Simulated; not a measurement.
# InAs: from a guess to a relaxed structure, part 2 of 2

Where does this trial cell of InAs go when cell and atoms are let free?

DFT PBE, scalar-relativistic, plane waves, PAW.

## Step 4: Final relaxation

The end of the coarse run is made exact in the group found at a tolerance of 0.06 Å and reduced to its primitive cell.

The input, input.yaml:

```yaml
crystal:
  lattice:
    - [5.544778556, 0.0, 0.0]
    - [0.0, 5.544778556, 0.0]
    - [0.0, 0.0, 5.544778556]
  atoms:
    - { symbol: In, position: [0.0, 0.5, 0.0] }
    - { symbol: In, position: [0.0, 0.0, 0.5] }
    - { symbol: In, position: [0.5, 0.0, 0.0] }
    - { symbol: As, position: [0.5, 0.0, 0.5] }
    - { symbol: As, position: [0.5, 0.5, 0.0] }
    - { symbol: As, position: [0.0, 0.5, 0.5] }
basis:
  ecutwfc: 420
kpoints:
  mp_grid: { grid: [8, 8, 8] }
hamiltonian:
  xc: pbe
scf:
  occupations: { method: gaussian, width: 0.1 }
output:
  forces: true
  stress: true
  eigenvalues: true
relax:
  adjacent_minimum: "off"
  f_tol: 0.01
  max_steps: 80
  cell: { stress_tol: 0.05 }
```

Started as:

```sh
$ dft run input.yaml --threads 1 --pin off --max-ram 2048MiB --backend cpu --events-out ev --progress --plain --runs-dir out
```

The program printed, shortened:

```text
Warning: RAYON_NUM_THREADS=1 ignored (pool sized by the plan → 1); use --threads N
[...]
Pseudopotentials: kind: paw
Pseudopotential: In, paw, valence charge 13, recommended cutoff 420 eV (normal), In.paw
Pseudopotential: As, paw, valence charge 15, recommended cutoff 420 eV (normal), As.paw
Functional definition: PBE
[...]
Crystal: 6 atoms, lattice volume = 170.472 Å³
Basis set: ecut = 420 eV, 3287 PW (Γ), exchange–correlation on 80×80×80 points (8 copies of the dense FFT grid, shifted against one another)
Bands: 51, of which v1, the nominal top of the filled ones, is band 42 counted from 1 (41 counted from 0)
Symmetry: 48 space group operations
Space group: Pm-3m (ITA 221), of the structure as read, at distance tolerance 5.5e-5 Å
k-points: 35 of 512
[...]
SCF iter   1: F=—  HF=-31359.564698 eV  |F-HF|=—  |Δ(HF+E_count)|=         —  Δρ=4.10e-3  dr2=8.57e-2  ethr=1.77e-3  ⟨swp⟩=7.3  Hψ=7043  notcnv=0  defer=3
[...]
       -0.000000      -0.002366      -0.000000
        0.000000      -0.000000      -0.002366
  P = ⅓ Tr σ = -0.0024 GPa (-0.024 kbar)
--- Band table (eV; the first three rows and the last of 35) ---
[...]
--- Relaxed structure (3 steps of the walk, 3 accepted, 1 SCFs on fresh bases) ---
  F+E_penalty+E_count = -31359.54747422 eV   max|allowed force component| = 1.065e-29 eV/Å   (the final SCF, on the basis selected at the relaxed cell)
  cell:  # Å, volume = 171.6733 Å³
    - [5.557774465124298, 3.0493890786131233e-34, -1.283953296258157e-34]
    - [3.0493890786131233e-34, 5.557774465124298, 0.0]
    - [8.345696425678021e-34, 0.0, 5.557774465124298]
  atoms:
    - { symbol: In, position: [-1.7864224769314217e-46, 0.5, 2.6325413821239556e-48] }
    - { symbol: In, position: [7.615241211994684e-47, 2.2720066131502605e-46, 0.5] }
    - { symbol: In, position: [0.5, -3.605559593914372e-47, -1.842871267608569e-47] }
    - { symbol: As, position: [0.5, 2.758293180815146e-47, 0.5] }
    - { symbol: As, position: [0.5, 0.5, -1.3163366197204064e-47] }
    - { symbol: As, position: [1.451738879933677e-46, 0.5, 0.5] }
```

Run time: 68 s. Hardware: 1 thread of Arm Neoverse V2, shared host; peak memory 0.54 GiB.

The steps of the relaxation:

| step | E - E(step 1) (eV/cell) | largest force component (eV/Å) | pressure (GPa) | volume (Å³) |
| --- | --- | --- | --- | --- |
| 1 | 0.0000 | 0.0000 | 0.28 | 170.47 |
| 2 | -0.0005 | 0.0000 | -0.12 | 172.20 |
| 3 | -0.0008 | 0.0000 | 0.00 | 171.67 |
| 4 | -0.0010 | 0.0000 | 0.00 | 171.67 |

Step 1 is the start. Step 4 repeats the geometry before it on a plane-wave basis chosen anew for that cell, so its energy need not be comparable with the rows above.

|  | before | after | change |
| --- | --- | --- | --- |
| a (Å) | 5.545 | 5.558 | +0.2 % |
| b (Å) | 5.545 | 5.558 | +0.2 % |
| c (Å) | 5.545 | 5.558 | +0.2 % |
| volume (Å³/atom) | 28.41 | 28.61 | +0.7 % |
| shortest distance (Å) | 2.772 | 2.779 | +0.2 % |
| space group (0.01 Å) | Pm-3m | Pm-3m | same |

The run keeps the 48 symmetry operations of the start, so it could not have lowered the symmetry.

## Step 5: Summary of results

The summary covers parts 1 to 2. Changes of volume or cell count from the first structure of part 1.

```
                              quantity                                                                      value
symmetry at the end (tolerance 0.05 Å)                                                space group Pm-3m (No. 221)
                     conventional cell  a = 5.558 Å, b = 5.558 Å, c = 5.558 Å, α = 90.00°, β = 90.00°, γ = 90.00°
                                volume                                                              28.61 Å³/atom
              energy over the elements                                                              +0.40 eV/atom
                       gap on the mesh                                                               none (metal)
```

The space group Pm-3m (No. 221) is kept, and the volume per atom grows by 24.7 % from the first guess. The formation energy is positive, so the separate elements lie lower. No finished test with a distortion of lower symmetry is shown, so the end may be a saddle point.
